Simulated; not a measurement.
Crystal: HfB.

```
CELL_PARAMETERS angstrom
0.00000 2.31000 2.31000
2.31000 0.00000 2.31000
2.31000 2.31000 0.00000
ATOMIC_POSITIONS crystal
Hf 0.50000 0.50000 0.50000
B 0.00000 0.00000 0.00000
```

Program: an electronic-structure code. Alike in all runs: potentials or basis all-electron LAPW, scalar-relativistic; no spin polarisation; cell as given.

**Question.** Order these runs on this cell by their pressure, lowest first.
A. level PBE; k mesh 5 × 5 × 5; cutoff (eV) 258; smearing fermi-dirac 0.03 eV; basis error allowed 0.002 eV/atom; mesh quality coarse
B. level LDA; k mesh 10 × 10 × 10; cutoff (eV) 283; smearing fermi-dirac 0.05 eV; basis error allowed 0.001 eV/atom; mesh quality not flagged
C. level PBEsol; k mesh 10 × 10 × 10; cutoff (eV) 282; smearing fermi-dirac 0.05 eV; basis error allowed 0.001 eV/atom; mesh quality not flagged

**Answer.** B (18.0 GPa), C (23.3 GPa), A (30.7 GPa).

Caveats: some runs use coarse meshes; the pressure on the cell as given is tens of GPa (some runs).

Not every run made on this cell is shown here.

Time and hardware: 3 timed runs behind this (inputs of 2 atoms) took 2.6 to 20 s of wall time each, on one thread of AMD EPYC 7R43 (Zen 3) or Arm Neoverse V2. The hosts were shared with other jobs. The program was a development build.
